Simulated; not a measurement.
# Cu3Pt (111): surface energy and levels, part 2 of 3

This session takes Cu3Pt and sets out to cut the (111) surface, relax it and get its surface energy and levels.

DFT PBEsol, scalar-relativistic, plane waves, PAW. The steps go on from the part before.

## 4. Single point on the unrelaxed (111) slab

A dipole layer in the vacuum cancels the field that periodic copies would set up if the slab's two faces differ.

Contents of input.yaml:

```yaml
crystal:
  lattice:
    - [5.1852097767, 0.0, 0.0]
    - [-2.5926048883, 4.4905233906, 0.0]
    - [0.0, 0.0, 27.7011181622]
  atoms:
    - { symbol: Cu, position: [0.1666666667, 0.8333333333, 0.2707471935] }
    - { symbol: Cu, position: [0.1666666667, 0.3333333333, 0.2707471935] }
    - { symbol: Cu, position: [0.6666666667, 0.8333333333, 0.2707471935] }
    - { symbol: Pt, position: [0.6666666667, 0.3333333333, 0.2707471935] }
    - { symbol: Cu, position: [0.8333333333, 0.1666666667, 0.3471647957] }
    - { symbol: Cu, position: [0.8333333333, 0.6666666667, 0.3471647957] }
    - { symbol: Cu, position: [0.3333333333, 0.1666666667, 0.3471647957] }
    - { symbol: Pt, position: [0.3333333333, 0.6666666667, 0.3471647957] }
    - { symbol: Cu, position: [0.5, 0.5, 0.4235823978] }
    - { symbol: Cu, position: [0.5, 0.0, 0.4235823978] }
    - { symbol: Cu, position: [0.0, 0.5, 0.4235823978] }
    - { symbol: Pt, position: [0.0, 0.0, 0.4235823978] }
    - { symbol: Cu, position: [0.1666666667, 0.8333333333, 0.5] }
    - { symbol: Cu, position: [0.1666666667, 0.3333333333, 0.5] }
    - { symbol: Cu, position: [0.6666666667, 0.8333333333, 0.5] }
    - { symbol: Pt, position: [0.6666666667, 0.3333333333, 0.5] }
    - { symbol: Cu, position: [0.8333333333, 0.1666666667, 0.5764176022] }
    - { symbol: Cu, position: [0.8333333333, 0.6666666667, 0.5764176022] }
    - { symbol: Cu, position: [0.3333333333, 0.1666666667, 0.5764176022] }
    - { symbol: Pt, position: [0.3333333333, 0.6666666667, 0.5764176022] }
    - { symbol: Cu, position: [0.5, 0.5, 0.6528352043] }
    - { symbol: Cu, position: [0.5, 0.0, 0.6528352043] }
    - { symbol: Cu, position: [0.0, 0.5, 0.6528352043] }
    - { symbol: Pt, position: [0.0, 0.0, 0.6528352043] }
    - { symbol: Cu, position: [0.1666666667, 0.8333333333, 0.7292528065] }
    - { symbol: Cu, position: [0.1666666667, 0.3333333333, 0.7292528065] }
    - { symbol: Cu, position: [0.6666666667, 0.8333333333, 0.7292528065] }
    - { symbol: Pt, position: [0.6666666667, 0.3333333333, 0.7292528065] }
basis:
  ecutwfc: 420
kpoints:
  mp_grid: { grid: [9, 9, 1] }
hamiltonian:
  xc: pbesol
scf:
  occupations: { method: gaussian, width: 0.1 }
output:
  forces: true
  stress: true
  eigenvalues: true
  write_density: true
  write_potential: true
  elf: true
  volumetric_format: npy
efield:
  axis: 3
  dipole_correction: true
```

Run with:

```bash
$ dft run input.yaml --threads 4 --pin off --max-ram 10240MiB --backend cpu --events-out ev --progress --plain --runs-dir out
```

The program printed:

```text
Warning: RAYON_NUM_THREADS=4 ignored (pool sized by the plan → 4); use --threads N
Engine: dft, x86_64-unknown-linux-gnu
Pseudopotentials: kind: paw
Pseudopotential: Cu, paw, valence charge 19, recommended cutoff 420 eV (normal), Cu.paw
Pseudopotential: Pt, paw, valence charge 18, recommended cutoff 420 eV (normal), Pt.paw
Functional definition: PBEsol
  exchange = pbesol_x
  correlation = pbesol_c
Crystal: 28 atoms, lattice volume = 645.001 Å³
Basis set: ecut = 420 eV, 12591 PW (Γ), exchange–correlation on 72×72×384 points (8 copies of the dense FFT grid, shifted against one another)
Bands: 315, of which v1, the nominal top of the filled ones, is band 263 counted from 1 (262 counted from 0)
Symmetry: 6 space group operations
k-points: 12 of 81 (time reversal used)
Non-local potential: Cu, projectors of the file, l = 0: 3, l = 1: 2, l = 2: 3, l = 3: 1
Non-local potential: Pt, projectors of the file, l = 0: 3, l = 1: 2, l = 2: 2, l = 3: 1
PAW form: soft (Blöchl's): semilocal exchange-correlation on the pseudo side does not see the compensation charge
PAW frozen core: Cu, regenerated for the run's functional, and the local potential with it (the file was generated under x = pbe(κ = 0.804, μ = 0.2195149727645171), c = pbe(β = 0.06672455060314922))
PAW frozen core: Pt, regenerated for the run's functional, and the local potential with it (the file was generated under x = pbe(κ = 0.804, μ = 0.2195149727645171), c = pbe(β = 0.06672455060314922))
PAW one-centre angular grid: Cu, 590 points (default); XC on 64 Gauss nodes
PAW one-centre angular grid: Pt, 590 points (default); XC on 64 Gauss nodes
Initial density: superposition of atomic densities (neutral atoms: chi_scale 0, normalization atom), corrected by the library's trained network
Initial wavefunctions: pseudopotential atomic-orbital guess
Functional: x = pbesol(κ = 0.804, μ = 0.12345679012345678), c = pbesol(β = 0.046)
SCF iter   1: F=—  HF=-225049.672026 eV  |F-HF|=—  |Δ(HF+E_count)|=         —  Δρ=1.40e-2  dr2=9.15e-1  ethr=1.77e-3  p=0.000 e·Å  D=3.64e-13 V/Å  ΔV_dip=-0.00 eV  dr2_dipole=1.81e-7  V_vac-E_F(+/−)=4.99/4.99 eV  ⟨swp⟩=6.9  Hψ=14601  notcnv=0  defer=345
efield: sawtooth ramp at fractional position 0.9500 (placed from the atoms, in the widest stretch of the axis that holds none; the zero of the levels goes with the place), width 0.1000; the density the first Hamiltonian is built on has a dipole p = 0.000 e·Å; the dipole correction subtracts the counter field D = 3.64e-13 V/Å, which shifts the + side's vacuum level by -0.00 eV against the − side's; the planar-averaged density in the ramp window peaks in size at 5.5e-5 e/Å³
preconditioner: auto → LDOS  [metal: Δε(μ)=0.019 eV  Ē_g=8.688 eV  σ=0.100 eV  W_gap=0.11  n_scr=190 (ndim 8)  ℏωp=25.4 eV  f_vac=0.437  D(μ)=11.39/eV (n_scr^D=68)  β→1.0]
SCF iter   2: F=—  HF=-225050.614743 eV  |F-HF|=—  |Δ(HF+E_count)|=   9.43e-1  Δρ=3.41e-2  dr2=4.12e0  ethr=1.74e-4  p=-0.000 e·Å  D=-7.22e-6 V/Å  ΔV_dip=0.00 eV  dr2_dipole=9.58e-8  V_vac-E_F(+/−)=5.20/5.20 eV  ⟨swp⟩=2.1  Hψ=7610  notcnv=0  defer=528
SCF iter   3: F=—  HF=-225049.591577 eV  |F-HF|=—  |Δ(HF+E_count)|=    1.02e0  Δρ=4.30e-3  dr2=9.08e-2  ethr=1.74e-4  p=-0.000 e·Å  D=-2.59e-6 V/Å  ΔV_dip=0.00 eV  dr2_dipole=1.66e-7  V_vac-E_F(+/−)=5.09/5.09 eV  ⟨swp⟩=2.2  Hψ=6508  notcnv=0  defer=528
SCF iter   4: F=—  HF=-225049.572377 eV  |F-HF|=—  |Δ(HF+E_count)|=   1.92e-2  Δρ=9.14e-4  dr2=3.56e-3  ethr=1.73e-5  p=-0.000 e·Å  D=-3.23e-6 V/Å  ΔV_dip=0.00 eV  dr2_dipole=6.46e-9  V_vac-E_F(+/−)=5.09/5.09 eV  ⟨swp⟩=2.0  Hψ=6100  notcnv=0  defer=525
SCF iter   5: F=—  HF=-225049.572209 eV  |F-HF|=—  |Δ(HF+E_count)|=   1.67e-4  Δρ=3.90e-4  dr2=6.89e-4  ethr=6.78e-7  p=-0.000 e·Å  D=-1.42e-6 V/Å  ΔV_dip=0.00 eV  dr2_dipole=1.64e-8  V_vac-E_F(+/−)=5.09/5.09 eV  ⟨swp⟩=2.1  Hψ=6399  notcnv=0  defer=525
SCF iter   6: F=—  HF=-225049.572158 eV  |F-HF|=—  |Δ(HF+E_count)|=   5.14e-5  Δρ=5.63e-5  dr2=2.95e-5  ethr=1.31e-7  p=-0.000 e·Å  D=-1.20e-6 V/Å  ΔV_dip=0.00 eV  dr2_dipole=3.97e-9  V_vac-E_F(+/−)=5.09/5.09 eV  ⟨swp⟩=2.7  Hψ=5293  notcnv=0  defer=525
SCF iter   7: F=—  HF=-225049.573496 eV  |F-HF|=—  |Δ(HF+E_count)|=   1.34e-3  Δρ=3.48e-5  dr2=1.04e-5  ethr=5.62e-9  p=-0.000 e·Å  D=-5.43e-7 V/Å  ΔV_dip=0.00 eV  dr2_dipole=8.24e-10  V_vac-E_F(+/−)=5.09/5.09 eV  ⟨swp⟩=2.3  Hψ=5175  notcnv=0  defer=525
SCF iter   8: F=—  HF=-225049.573499 eV  |F-HF|=—  |Δ(HF+E_count)|=   3.10e-6  Δρ=2.07e-5  dr2=1.83e-6  ethr=1.98e-9  p=-0.000 e·Å  D=-1.78e-7 V/Å  ΔV_dip=0.00 eV  dr2_dipole=1.46e-11  V_vac-E_F(+/−)=5.09/5.09 eV  ⟨swp⟩=2.0  Hψ=4992  notcnv=0  defer=525
SCF iter   9: F=—  HF=-225049.573500 eV  |F-HF|=—  |Δ(HF+E_count)|=   1.37e-7  Δρ=9.41e-6  dr2=4.61e-7  ethr=3.48e-10  p=-0.000 e·Å  D=-1.03e-7 V/Å  ΔV_dip=0.00 eV  dr2_dipole=2.30e-12  V_vac-E_F(+/−)=5.09/5.09 eV  ⟨swp⟩=2.4  Hψ=6134  notcnv=0  defer=525
SCF iter  10: F=-225049.573500 eV  HF=-225049.573500 eV  |F-HF|=2.89e-8  |Δ(HF+E_count)|=   3.51e-7  Δρ=3.54e-6  dr2=8.98e-8  ethr=1.90e-11  p=-0.000 e·Å  D=-3.57e-8 V/Å  ΔV_dip=0.00 eV  dr2_dipole=1.36e-11  V_vac-E_F(+/−)=5.09/5.09 eV  ⟨swp⟩=19.9  Hψ=36970  notcnv=0
SCF 1 converged in 10 iterations: F = -225049.573500 eV  dr2 = 8.98e-8
WARN: The output density's exchange-correlation potential varies sharply where the density is thin. Do not read a vacuum level from v_tot or v_xc, or from such a field of the output density. On a cell that repeats whose density bears no net charge and no dipole along the vacuum's axis use v_es (v_loc + v_h of the components); under efield.dipole_correction with no amplitude use v_es + v_field, which holds any external_charges[].barrier, or the levels of the report's work_function block, which leave it out; under a non-zero efield.amplitude the vacuum is tilted and has no level; on a cell that repeats and bears such a dipole with no correction it is tilted too, and efield.dipole_correction with no amplitude gives each side of its ramp a level where efield: is served; in a cell that repeats whose density bears a net charge (total_charge, or a fill off its count) it is curved and has none; of a slab under crystal.periodic whose density bears no net charge use v_es, which has a level on each side, short of where the two are joined; of another it falls or rises all the way out and has none; of a slab beside external_charges read slab_vacuum_level instead, which it has where they leave it neutral. The grid or the basis barely resolves most such structure, and the values can differ between equally converged runs; as a rule a tighter scf.convergence.dr2_threshold does not remove it. Where the density itself ripples (under the LDA too) a higher basis.ecutwfc lessens it. The files hold the spikes' plane waves up to the density's cutoff. Files: v_tot_of_output_density and the like, and their columns of v_z.tsv (output.write_potential); v_xc_of_output_density and the like, and their columns of v_comp_z.tsv (output.write_potential_components). Measured: with its Gaussian average of σ = 0.25 Å subtracted twice, the exchange-correlation potential is over 0.1 eV at 847 of the grid points where the equally averaged density (valence and model cores) is under 1e-3 e/Å³, and 0.670 eV at the most among them, at an averaged density of 1.8e-8 e/Å³. The input density's (outcome.potential() and, of a run that writes arrays, v_tot and v_xc) is over 0.1 eV, so measured, at 269 points of its own thin density, 0.150 eV at the most. See output.write_potential in the manual, Limitations
SCF converged after 10 iterations
Free energy (F): -225049.573500 eV
Harris-Foulkes:  -225049.573500 eV  (|F-HF|=2.89e-8)
Internal energy: -225049.519382 eV  (E = F + TS)
E sigma→0 (E₀):  -225049.546441 eV
Entropy (-TS):   -0.054118 eV (-1.933 meV/atom)
Fermi energy:    7.737101 eV
Dipole field:    D = -0.000003 V/Å  (p = -0.000010 e·Å, saw-weighted, corrected)
Work function:   Φ+ = 5.0887 eV   Φ− = 5.0886 eV
Levels:          The Fermi level and band energies are counted from a zero that moves with the ramp; work functions are not
--- Per-component energies (eV) ---
  E_band       = -13774.221599
  E_kinetic    = 10778.414198
  E_local      = -1184124.368127  (includes V_loc(G=0)·N_el)
  E_nonlocal   = 9677.593287
  E_hartree    = 582976.692858
  E_xc         = -3688.303433
  E_vxc        = -4534.986954  (∫ρ·V_xc dr)
  E_paw        = -99394.210458  (= ΣΔE_a)
  E_vpaw       = -11524.253418  (= ΣTr[D̂ρ^β])
  E_aug_tail   = 0.006567  (compensation charges beyond the density's cutoff)
  E_efield     = 0.000000  (sawtooth field / dipole correction)
  E_vefield    = 0.000000  (∫n·V_field dr)
  E_ewald      = 458718.316611
  E_core_change = 6.339114  (= ΣΔE_core)
  E_smearing   = -0.054118  (= −TS)
  E_closure    = -0.000000  (closes the sum)
  Σ components = -225049.573500   (vs F -225049.573500, Δ=0.00e0)
--- Forces (eV/Å), atoms counted from 1 ---
  atom   1  Cu    -0.16146378     0.09322115     0.05844573
  atom   2  Cu    -0.00000000    -0.18644231     0.05844573
  atom   3  Cu     0.16146378     0.09322115     0.05844573
  atom   4  Pt     0.00000000     0.00000000     0.22698190
  atom   5  Cu    -0.00091995     0.00053113    -0.08271468
  atom   6  Cu    -0.00000000    -0.00106227    -0.08271468
  atom   7  Cu     0.00091995     0.00053113    -0.08271468
  atom   8  Pt     0.00000000     0.00000000     0.03992384
  atom   9  Cu    -0.01214011     0.00700910    -0.01929457
  atom  10  Cu    -0.00000000    -0.01401819    -0.01929457
  atom  11  Cu     0.01214011     0.00700910    -0.01929457
  atom  12  Pt     0.00000000    -0.00000000    -0.08141282
  atom  13  Cu     0.00000003    -0.00000002     0.00000018
  atom  14  Cu     0.00000000     0.00000003     0.00000018
  atom  15  Cu    -0.00000003    -0.00000002     0.00000018
  atom  16  Pt     0.00000000    -0.00000000     0.00000007
  atom  17  Cu     0.01214008    -0.00700908     0.01929477
  atom  18  Cu     0.00000000     0.01401816     0.01929477
  atom  19  Cu    -0.01214008    -0.00700908     0.01929477
  atom  20  Pt     0.00000000     0.00000000     0.08141308
  atom  21  Cu     0.00091996    -0.00053114     0.08271483
  atom  22  Cu     0.00000000     0.00106228     0.08271483
  atom  23  Cu    -0.00091996    -0.00053114     0.08271483
  atom  24  Pt     0.00000000    -0.00000000    -0.03992363
  atom  25  Cu     0.16146374    -0.09322113    -0.05844508
  atom  26  Cu     0.00000000     0.18644226    -0.05844508
  atom  27  Cu    -0.16146374    -0.09322113    -0.05844508
  atom  28  Pt    -0.00000000    -0.00000000    -0.22698163
  max |Σ_I F_I| component: 4.37e-6 eV/Å
--- Stress (GPa, compression-positive) ---
       -1.816302      -0.000000      -0.000000
       -0.000000      -1.816302       0.000000
       -0.000000       0.000000      -0.685179
  P = ⅓ Tr σ = -1.4393 GPa (-14.393 kbar)
--- Band table (eV; the first three rows and the last of 12) ---
  k-point 0: bands = ["-104.1961", "-104.1901", "-104.1901", "-104.1795", "-104.1791", "-104.1737", "-104.1737", "-104.1736", "-104.1736", "-104.1481", "-104.1481", "-104.1425", "-104.1425", "-104.1425", "-104.1425", "-103.9851", "-103.9851", "-103.9795", "-103.9795", "-103.9795", "-103.9795", "-90.3307", "-90.3045", "-90.3045", "-90.2236", "-90.2236", "-89.9323", "-89.9323", "-61.7695", "-61.7506", "-61.7470", "-61.7420", "-61.7420", "-61.7350", "-61.7313", "-61.7313", "-61.7251", "-61.7189", "-61.7189", "-61.7163", "-61.7111", "-61.7111", "-61.7093", "-61.7093", "-61.7056", "-61.7029", "-61.7029", "-61.7017", "-61.6972", "-61.6961", "-61.6961", "-61.6831", "-61.6831", "-61.6818", "-61.6818", "-61.6816", "-61.6816", "-61.6810", "-61.6805", "-61.6805", "-61.6790", "-61.6782", "-61.6767", "-61.6742", "-61.6742", "-61.6733", "-61.6733", "-61.6527", "-61.6527", "-61.6431", "-61.6431", "-61.6431", "-61.6431", "-61.5756", "-61.5756", "-61.5686", "-61.5686", "-61.5686", "-61.5686", "-61.5404", "-61.5404", "-61.5145", "-61.5145", "-61.5145", "-61.5145", "-61.4470", "-61.4470", "-61.4413", "-61.4413", "-61.4413", "-61.4413", "-44.5386", "-44.5278", "-44.5278", "-44.5175", "-44.5163", "-44.5005", "-44.5005", "-44.5001", "-44.5001", "-44.4423", "-44.4423", "-44.4258", "-44.4258", "-44.4258", "-44.4258", "-44.1777", "-44.1777", "-44.1777", "-44.1777", "-44.0411", "-44.0411", "-1.6657", "-1.1440", "-0.3600", "0.5954", "1.4685", "1.9610", "1.9907", "2.0352", "2.0352", "2.1163", "2.1163", "2.3357", "2.3357", "2.3925", "2.3925", "2.6229", "2.6229", "2.7510", "2.8521", "2.8521", "2.9498", "2.9498", "2.9819", "3.0020", "3.0020", "3.0204", "3.2028", "3.2028", "3.2334", "3.2691", "3.3696", "3.3933", "3.4527", "3.4527", "3.5790", "3.7507", "3.7786", "3.8151", "3.8151", "4.2419", "4.2887", "4.2887", "4.5623", "4.5730", "4.6162", "4.6162", "4.6608", "4.6608", "4.7617", "4.8018", "4.8917", "4.9121", "4.9194", "4.9643", "4.9643", "4.9708", "4.9943", "4.9943", "5.0071", "5.0071", "5.0510", "5.0510", "5.0646", "5.0939", "5.1007", "5.1007", "5.1164", "5.1164", "5.1514", "5.1642", "5.1642", "5.1894", "5.1894", "5.2035", "5.2035", "5.2430", "5.2732", "5.2732", "5.2732", "5.2732", "5.4895", "5.4973", "5.4973", "5.6682", "5.6682", "5.6934", "5.7278", "5.7344", "5.7344", "5.7825", "5.8196", "5.8196", "5.8818", "5.8818", "5.9295", "5.9686", "5.9686", "5.9881", "5.9881", "6.0654", "6.1984", "6.1984", "6.2866", "6.2866", "6.2897", "6.3543", "6.3543", "6.3799", "6.4017", "6.4319", "6.4455", "6.4455", "6.4523", "6.4759", "6.4759", "6.4836", "6.5106", "6.5908", "6.5928", "6.6146", "6.6398", "6.6398", "6.6468", "6.7077", "6.7077", "6.9471", "6.9471", "6.9558", "6.9558", "6.9893", "6.9893", "6.9944", "6.9944", "7.0479", "7.0479", "7.0844", "7.0844", "7.1144", "7.1144", "7.2343", "7.2343", "7.3076", "7.3558", "7.3558", "7.4358", "7.4926", "7.5786", "7.5786", "7.7913", "7.7913", "7.8061", "8.5089", "8.6436", "8.6436", "9.3048", "9.3527", "9.3527", "9.6598", "9.6598", "9.7324", "9.7832", "9.7832", "9.8135", "9.9183", "9.9183", "9.9702", "9.9761", "9.9761", "10.0065", "11.9980", "12.5714", "12.5736", "12.8788", "13.1940", "13.4897", "13.4897", "13.6313", "13.7286", "13.7286", "13.8389", "13.9503", "13.9503", "14.3912", "14.3912", "14.5327", "14.7185", "14.9735", "15.2564", "15.2564", "15.8219", "16.0334", "16.4116", "16.4116", "16.7928", "17.0034", "17.0999", "17.0999", "17.5134", "17.7742", "18.0145", "18.0145", "18.2361", "18.2361"]
[... 3 lines left out ...]
```

Run time: 3.4 min. Hardware: 4 threads of Intel Xeon at 2.70GHz, shared host; peak memory 4.5 GiB.

From the log: work function 5.09 eV.

Plane-averaged electrostatic potential energy of an electron across the slab, counted from the Fermi level:

z (Å), V (eV) and a bar:
```
     1.73       5.09 ##############################
     2.31       5.09 ##############################
     2.60       5.09 ##############################
     3.17       5.09 ##############################
     3.75       5.09 ##############################
     4.33       5.08 ##############################
     4.62       5.07 ##############################
     5.19       4.99 ##############################
     5.77       4.62 #############################
     6.06       4.04 #############################
     6.64      -0.43 #######################
     7.21     -16.28 ###
     7.79     -16.17 ####
     8.08      -8.21 #############
     8.66      -0.27 #######################
     9.23     -14.18 ######
     9.52     -19.05 
    10.10     -11.34 ##########
    10.68       0.04 ########################
    11.25     -11.43 #########
    11.54     -18.04 #
    12.12     -14.11 ######
    12.70      -0.29 #######################
    12.98      -1.31 ######################
    13.56     -16.40 ###
    14.14     -16.40 ###
    14.72      -1.31 ######################
    15.00      -0.29 #######################
    15.58     -14.11 ######
    16.16     -18.04 #
    16.45     -11.43 #########
    17.02       0.04 ########################
    17.60     -11.34 ##########
    18.18     -19.05 
    18.47     -14.18 ######
    19.04      -0.27 #######################
    19.62      -8.21 #############
    19.91     -16.17 ####
    20.49     -16.28 ###
    21.06      -0.43 #######################
    21.64       4.04 #############################
    21.93       4.62 #############################
    22.51       4.99 ##############################
    23.08       5.07 ##############################
    23.37       5.08 ##############################
    23.95       5.09 ##############################
    24.53       5.09 ##############################
    25.10       5.09 ##############################
    25.39       5.09 ##############################
    25.97       5.09 ##############################
```

Density in a lattice plane of the grid's cell (edges 5.19 and 27.70 Å, at 0.333 of the third edge), which holds Cu and Pt.

Ten even steps from '0' (-0.02 e/Å³) to '9' (53.72 e/Å³):
```
000000
000000
000000
000000
000010
000000
000000
000000
000000
090020
000000
000000
000000
000000
000010
000000
000000
000000
000000
000000
```
Columns run along the first of these edges and rows up along the second, over one cell in 6 and 20 even steps from the bottom left corner. Atoms in the plane (fractional): Cu at (0.17, 0.27), Pt at (0.67, 0.27), Cu at (0.17, 0.50), Pt at (0.67, 0.50), Cu at (0.17, 0.73), Pt at (0.67, 0.73).

ELF in the same plane.

Ten even steps from ' ' (0.00) to '@' (0.88):
```
            
            
            
            
..--..--##==
::::::--++--
..--..::::..
..::....::..
::--::::--::
..@@..==##==
::--::::--::
..::....::..
..--....::::
::::::--++--
..--..--##==
            
            
            
            
            
```
Columns run along the first of these edges and rows up along the second, over one cell in 6 and 20 even steps from the bottom left corner. Atoms in the plane (fractional): Cu at (0.17, 0.27), Pt at (0.67, 0.27), Cu at (0.17, 0.50), Pt at (0.67, 0.50), Cu at (0.17, 0.73), Pt at (0.67, 0.73).

Both are smooth fields of the valence electrons: close to the nuclei they are not physical.

(Continued in part 3 of 3.)
